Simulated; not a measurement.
# SnAu: how settings move the results

Aim, for SnAu: see how the k-point mesh shifted by half a step moves the results.

The COD entry's cell or inner coordinates are ideal or old and differ from later refinements, so a difference from it is no clean test against experiment.

Computed with an electronic-structure code (DFT PBE, scalar-relativistic, plane waves, PAW, unless a step's input says otherwise).

2 further runs of the same task are left out: 1 for a known fault of the program, 1 set aside as unsound or not needed.

**Experimental background.**

Structure determination on bulk crystals gives $a = 4.322$ Å and $c = 5.523$ Å, values quoted from earlier work [1].

Core-level photoemission with Al K$\alpha$ radiation was applied to a layer about 11 nm thick, made by depositing tin on Au(111) at room temperature, with a Au:Sn ratio of 0.9. Line-shape fits place Sn $4d_{5/2}$ at $24.18 \pm 0.05$ eV below the Fermi level, deeper than in tin metal, and Au $4f_{7/2}$ at 84.87 eV; the gold fit also has a second component at lower binding energy [1]. Screening of the core hole lowers such energies relative to a frozen-orbital calculation.

For an interdiffused 5 nm Au/Sn bilayer on Si(100), Sn $3d_{5/2}$ lies at 485.0 eV, which the source reads as a shift of 1.0 eV from metallic tin and as confirming a bimetallic compound [2]. The same value is given for the AuSn and AuSn$_2$ samples, and tin metal is usually placed close to this energy too, so this line alone is weak evidence of alloying and does not identify the phase.

Valence-band photoemission from thick AuSn layers on Au(111), where the substrate signal is almost fully suppressed, shows Au $5d$ peaks at 4.9 and 7 eV below the Fermi level, with a shoulder at 5.9 eV between them [1]. A weaker peak at 1.3 eV, which grows with tin deposition, is assigned with the help of a calculation to hybridised Au $5d$ and Sn $5p$ states [1]. These are maxima of a spectrum weighted by photoemission cross-sections, not energies of single bands.

Sources

[1] "Electronic structure of Au-Sn compounds grown on Au(111)" (2019, arXiv:1911.10002)
[2] "Microstructure and Optical Properties of Nanostructural Thin Films Fabricated through Oxidation of Au–Sn Intermetallic Compounds" (2021, doi:10.3390/ma14144034)

This is context; the session makes no direct comparison.

## Step 1: The structure to begin with

Symmetry: P6_3/mmc, No. 194, hexagonal system. Conventional cell: a = 4.314 Å, b = 4.314 Å, c = 5.512 Å, α = 90.00°, β = 90.00°, γ = 120.00°. Around Sn (site symmetry -6m2) lie 6 Au at 2.85 Å. Au (site symmetry -3m) is surrounded by 2 Au at 2.76 Å and 6 Sn at 2.85 Å.

Structure file:

```
Sn Au
1.0
     4.31400    0.00000    0.00000
    -2.15700    3.73603    0.00000
     0.00000    0.00000    5.51200
Sn Au
2 2
Direct
  0.33333 0.66667 0.25000
  0.66667 0.33333 0.75000
  0.00000 0.00000 0.00000
  0.00000 0.00000 0.50000
```

The structure comes from the Crystallography Open Database; it is used as listed.

## Step 2: The base input

input.yaml reads:

```yaml
crystal:
  lattice:
    - [4.3139984447, 0.0, 0.0]
    - [-2.1569992223, 3.736032245, 0.0]
    - [0.0, 0.0, 5.512]
  atoms:
    - { symbol: Sn, position: [0.3333333333, 0.6666666667, 0.25] }
    - { symbol: Sn, position: [0.6666666667, 0.3333333333, 0.75] }
    - { symbol: Au, position: [0.0, 0.0, 0.0] }
    - { symbol: Au, position: [0.0, 0.0, 0.5] }
basis:
  ecutwfc: 420
kpoints:
  mp_grid: { grid: [12, 12, 8] }
hamiltonian:
  xc: pbe
scf:
  occupations: { method: gaussian, width: 0.1 }
output:
  forces: true
  stress: true
  eigenvalues: true
  populations: true
  write_density: true
  write_potential: true
  elf: true
  volumetric_format: npy
```

It was run beforehand and gave: -9586.9230 eV/atom at zero smearing, pressure 6.63 GPa, largest force 0.000 eV/Å, no gap on the mesh, in 6 SCF cycles and 11 s.

## Step 3: K-point mesh shifted by half a step set to 6×6×4

Edit input.yaml of step 2 so:

```diff
@@ -13,3 +13,3 @@
 kpoints:
-  mp_grid: { grid: [12, 12, 8] }
+  mp_grid: { grid: [6, 6, 4], shift: [0.5, 0.5, 0.5] }
 hamiltonian:
@@ -22,6 +22 @@
   eigenvalues: true
-  populations: true
-  write_density: true
-  write_potential: true
-  elf: true
-  volumetric_format: npy
```

On the command line:

```sh
dft run input.yaml --threads 1 --pin off --max-ram 2560MiB --backend cpu --events-out ev --progress --plain --runs-dir out
```

Output (excerpt; [...] marks lines left out):

```text
Warning: crystal.symmetry: narrowed to the stabiliser of the k-point mesh — unitary ops 24 → 8; excluded 16 operations that carry a point of the 6×6×4 mesh (shift [0.5, 0.5, 0.5]) off the mesh (the run samples exactly the mesh kpoints.mp_grid names, as under crystal.symmetry.detect: [...]
Warning: RAYON_NUM_THREADS=1 ignored (pool sized by the plan → 1); use --threads N
[...]
Pseudopotentials: kind: paw
Pseudopotential: Sn, paw, valence charge 14, recommended cutoff 420 eV (normal), Sn.paw
Pseudopotential: Au, paw, valence charge 19, recommended cutoff 420 eV (normal), Au.paw
Functional definition: PBE
[...]
Crystal: 4 atoms, lattice volume = 88.838 Å³
Basis set: ecut = 420 eV, 1753 PW (Γ), exchange–correlation on 60×60×80 points (8 copies of the dense FFT grid, shifted against one another)
Bands: 40, of which v1, the nominal top of the filled ones, is band 33 counted from 1 (32 counted from 0)
Symmetry: 8 space group operations
k-points: 24 of 144
[...]
SCF iter   1: F=—  HF=-38347.709620 eV  |F-HF|=—  |Δ(HF+E_count)|=         —  Δρ=1.80e-3  dr2=2.54e-3  ethr=1.77e-3  ⟨swp⟩=7.3  Hψ=3990  notcnv=0  defer=4
[...]
SCF iter   6: F=-38347.710298 eV  HF=-38347.710298 eV  |F-HF|=8.73e-10  |Δ(HF+E_count)|=   2.52e-8  Δρ=3.85e-6  dr2=9.24e-9  ethr=1.52e-10  ⟨swp⟩=9.5  Hψ=4433  notcnv=0
[...]
SCF converged after 6 iterations
Free energy (F): -38347.710298 eV
[...]
E sigma→0 (E₀):  -38347.706305 eV
Entropy (-TS):   -0.007985 eV (-1.996 meV/atom)
Fermi energy:    14.707783 eV
[...]
--- Forces (eV/Å), atoms counted from 1 ---
  atom   1  Sn     0.09199212    -0.05311168     0.00000000
  atom   2  Sn    -0.09199212     0.05311168     0.00000000
  atom   3  Au     0.00000000     0.00000000    -0.00000000
  atom   4  Au    -0.00000000     0.00000000     0.00000000
[...]
--- Stress (GPa, compression-positive) ---
        5.439704       0.961259       0.000000
        0.961259       6.549670       0.000000
        0.000000       0.000000       7.692143
  P = ⅓ Tr σ = 6.5605 GPa (65.605 kbar)
--- Band table (eV; the first three rows and the last of 24) ---
[...]
```

It took 2.5 s on 1 thread of Intel Xeon 6975P-C (Granite Rapids), shared host; peak memory 0.43 GiB.

Read-out: -9586.9266 eV/atom at zero smearing, pressure 6.56 GPa, largest force 0.106 eV/Å and no gap on the mesh. The log warns that the mesh lowers the symmetry.

## Step 4: K-point mesh shifted by half a step: 6×6×6

Edit input.yaml of step 3 so:

```diff
@@ -13,3 +13,3 @@
 kpoints:
-  mp_grid: { grid: [6, 6, 4], shift: [0.5, 0.5, 0.5] }
+  mp_grid: { grid: [6, 6, 6], shift: [0.5, 0.5, 0.5] }
 hamiltonian:
```

On the command line:

```sh
dft run input.yaml --threads 1 --pin off --max-ram 2560MiB --backend cpu --events-out ev --progress --plain --runs-dir out
```

Output (excerpt; [...] marks lines left out):

```text
Warning: crystal.symmetry: narrowed to the stabiliser of the k-point mesh — unitary ops 24 → 8; excluded 16 operations that carry a point of the 6×6×6 mesh (shift [0.5, 0.5, 0.5]) off the mesh (the run samples exactly the mesh kpoints.mp_grid names, as under crystal.symmetry.detect: [...]
Warning: RAYON_NUM_THREADS=1 ignored (pool sized by the plan → 1); use --threads N
[...]
[... 4 set-up lines as earlier in the session ...]
[...]
Crystal: 4 atoms, lattice volume = 88.838 Å³
Basis set: ecut = 420 eV, 1753 PW (Γ), exchange–correlation on 60×60×80 points (8 copies of the dense FFT grid, shifted against one another)
Bands: 40, of which v1, the nominal top of the filled ones, is band 33 counted from 1 (32 counted from 0)
[... 1 set-up line as earlier in the session ...]
k-points: 36 of 216
[...]
SCF iter   1: F=—  HF=-38347.702886 eV  |F-HF|=—  |Δ(HF+E_count)|=         —  Δρ=1.65e-3  dr2=1.41e-3  ethr=1.77e-3  ⟨swp⟩=7.2  Hψ=5928  notcnv=0  defer=7
[...]
SCF iter   6: F=-38347.704056 eV  HF=-38347.704057 eV  |F-HF|=4.02e-9  |Δ(HF+E_count)|=   3.01e-8  Δρ=2.32e-6  dr2=5.68e-9  ethr=5.83e-11  ⟨swp⟩=7.2  Hψ=6154  notcnv=0
[...]
SCF converged after 6 iterations
Free energy (F): -38347.704056 eV
[...]
E sigma→0 (E₀):  -38347.700556 eV
Entropy (-TS):   -0.007001 eV (-1.750 meV/atom)
Fermi energy:    14.785672 eV
[...]
--- Forces (eV/Å), atoms counted from 1 ---
  atom   1  Sn     0.04222274    -0.02437731     0.00000000
  atom   2  Sn    -0.04222274     0.02437731     0.00000000
  atom   3  Au    -0.00000000     0.00000000     0.00000000
  atom   4  Au     0.00000000     0.00000000     0.00000000
[...]
--- Stress (GPa, compression-positive) ---
        6.204387       0.307956       0.000000
        0.307956       6.559984       0.000000
        0.000000       0.000000       7.263156
  P = ⅓ Tr σ = 6.6758 GPa (66.758 kbar)
--- Band table (eV; the first three rows and the last of 36) ---
[...]
```

Wall time 3.4 s (1 thread of Intel Xeon 6975P-C (Granite Rapids), shared host); peak memory 0.45 GiB.

This run gives -9586.9251 eV/atom at zero smearing, pressure 6.68 GPa, largest force 0.049 eV/Å and no gap on the mesh. The log warns that the mesh lowers the symmetry.

## Step 5: K-point mesh shifted by half a step: 12×12×6

Edit input.yaml of step 4 so:

```diff
@@ -13,3 +13,3 @@
 kpoints:
-  mp_grid: { grid: [6, 6, 6], shift: [0.5, 0.5, 0.5] }
+  mp_grid: { grid: [12, 12, 6], shift: [0.5, 0.5, 0.5] }
 hamiltonian:
```

On the command line:

```sh
dft run input.yaml --threads 1 --pin off --max-ram 2560MiB --backend cpu --events-out ev --progress --plain --runs-dir out
```

Output (excerpt; [...] marks lines left out):

```text
Warning: crystal.symmetry: narrowed to the stabiliser of the k-point mesh — unitary ops 24 → 8; excluded 16 operations that carry a point of the 12×12×6 mesh (shift [0.5, 0.5, 0.5]) off the mesh (the run samples exactly the mesh kpoints.mp_grid names, as under crystal.symmetry.detect: [...]
Warning: RAYON_NUM_THREADS=1 ignored (pool sized by the plan → 1); use --threads N
[...]
[... 4 set-up lines as earlier in the session ...]
[...]
Crystal: 4 atoms, lattice volume = 88.838 Å³
Basis set: ecut = 420 eV, 1753 PW (Γ), exchange–correlation on 60×60×80 points (8 copies of the dense FFT grid, shifted against one another)
Bands: 40, of which v1, the nominal top of the filled ones, is band 33 counted from 1 (32 counted from 0)
[... 1 set-up line as earlier in the session ...]
k-points: 126 of 864
[...]
SCF iter   1: F=—  HF=-38347.690987 eV  |F-HF|=—  |Δ(HF+E_count)|=         —  Δρ=1.53e-3  dr2=1.16e-3  ethr=1.77e-3  ⟨swp⟩=7.2  Hψ=20825  notcnv=0  defer=17
[...]
SCF iter   6: F=-38347.692188 eV  HF=-38347.692188 eV  |F-HF|=3.06e-9  |Δ(HF+E_count)|=   2.69e-8  Δρ=2.12e-6  dr2=4.56e-9  ethr=5.70e-11  ⟨swp⟩=6.8  Hψ=22797  notcnv=0
[...]
SCF converged after 6 iterations
Free energy (F): -38347.692188 eV
[...]
E sigma→0 (E₀):  -38347.688762 eV
Entropy (-TS):   -0.006852 eV (-1.713 meV/atom)
Fermi energy:    14.757818 eV
[...]
--- Forces (eV/Å), atoms counted from 1 ---
  atom   1  Sn    -0.00505035     0.00291582     0.00000000
  atom   2  Sn     0.00505035    -0.00291582     0.00000000
  atom   3  Au     0.00000000     0.00000000     0.00000000
  atom   4  Au    -0.00000000     0.00000000     0.00000000
[...]
--- Stress (GPa, compression-positive) ---
        6.227588      -0.134071       0.000000
       -0.134071       6.072776       0.000000
        0.000000       0.000000       7.304279
  P = ⅓ Tr σ = 6.5349 GPa (65.349 kbar)
--- Band table (eV; the first three rows and the last of 126) ---
[...]
```

Run time: 13 s. Hardware: 1 thread of Intel Xeon 6975P-C (Granite Rapids), shared host; peak memory 0.62 GiB.

Result: -9586.9222 eV/atom at zero smearing, pressure 6.53 GPa, largest force 0.006 eV/Å and no gap on the mesh. The log warns that the mesh lowers the symmetry.

## Step 6: What the k-point mesh shifted by half a step changes

Energies are per atom, extrapolated to zero smearing, and count from the base run (12×12×8 mesh through Γ, Gaussian smearing of 0.1 eV). Pressure is positive in compression.

```
shifted mesh  ΔE (meV/atom)  pressure (GPa)  largest change of a force component (eV/Å)  irreducible points  SCF cycles  CPU time
       6×6×4          -3.62            6.56                                       0.092                  24           6     2.5 s
       6×6×6          -2.19            6.68                                       0.042                  36           6     3.4 s
     12×12×6           0.76            6.53                                       0.005                 126           6      13 s
```

Times: CPU seconds on a shared machine, a rough guide.

## Step 7: Summary of results

| quantity | value |
| --- | --- |
| largest energy shift, k-point mesh shifted by half a step | -3.62 meV/atom at 6×6×4 |

In words: The densest shifted mesh lands 0.76 meV/atom from the base run. The shift lowers the symmetry that the mesh keeps. The runs treat Au without spin-orbit coupling.
